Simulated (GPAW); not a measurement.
Runs of GPAW 26.7.0 on CuO2. Symmetry: Cmcm, No. 63, orthorhombic system. Conventional cell: a = 2.825 Å, b = 10.421 Å, c = 4.343 Å, α = 90.00°, β = 90.00°, γ = 90.00°. Cu (site symmetry m2m) is surrounded by 4 O at 1.86 to 1.90 Å. O (site symmetry m2m) has 2 Cu at 1.90 Å as nearest neighbours. Around O (site symmetry m2m) lie 2 Cu at 1.86 Å. The cell comes from a database or a generator and needn't be the stable form of this composition.

```csv
task,level,potentials or basis,k mesh,cutoff (eV),maxiter,convergence,band path,band points,mesh quality,gap on the mesh (eV),pressure (GPa),largest force (eV/Å)
single point,PBEsol,"PAW data sets generated in the run's folder for this functional, pw",10 × 10 × 6,800,150,-,-,-,not flagged,none,-6.1,(a)
single point,PBE,"GPAW PAW data sets (gpaw-data 1.2.1), pw",6 × 6 × 4,600,120,default,-,-,coarse,none,-4.5,0.17
band structure,LDA,"the program's PAW data sets (release 1.2.1) made for this functional, pw",6 × 6 × 4,800,150,-,"GXSRAZGYX1A1TY,ZT",100,coarse,-,(b),0.61
single point,LDA,"the program's PAW data sets (release 1.2.1) made for this functional, pw",6 × 6 × 4,600,120,default,-,-,coarse,none,-18.6,0.60
band structure,PBE,"GPAW PAW data sets (gpaw-data 1.2.1), pw",6 × 6 × 4,800,150,-,"GXSRAZGYX1A1TY,ZT",100,coarse,-,(c),0.17
band structure,PBEsol,"PAW data sets generated in the run's folder for this functional, pw",6 × 6 × 4,800,150,-,"GXSRAZGYX1A1TY,ZT",100,coarse,-,-6.1,0.26
```

Alike in all rows: no spin polarisation; cell as given; smearing fermi-dirac 0.05 eV.

Problem. Fill in the values left out.

Solution. (a) 0.27; (b) -13.1; (c) 0.7.

Caveats: some runs use coarse meshes; with this Cu data set, volumes or pressures lay over 1.5 % or 2 GPa off other programs in two to four cells of ten; the run has no spin polarisation; semilocal functionals often make such compounds metallic where correlation or magnetic order opens a gap, which also shifts bond lengths; the cutoff is short for stress and forces, so pressures can be off by a GPa or more (some runs); so large a pressure means that the cell lies far from this level's equilibrium, or that cutoff or potentials fall short (some runs).

A k mesh can miss the band edges.

A gap of «none» marks a metal or a gap under the smearing width.

Not every run made on this cell is shown here.

Wall-clock times with 6 atoms in the input: PBE single point, 96 s; LDA single point, 98 s; PBEsol band structure, 6.3 min; LDA band structure, 8.2 min; PBE band structure, 8.3 min; PBEsol single point, 10 min. They ran on one thread of Arm Neoverse V2 or Intel Xeon Platinum 8375C (Ice Lake). The times give a sense of scale, and aren't a controlled comparison. The hosts were shared with other jobs.
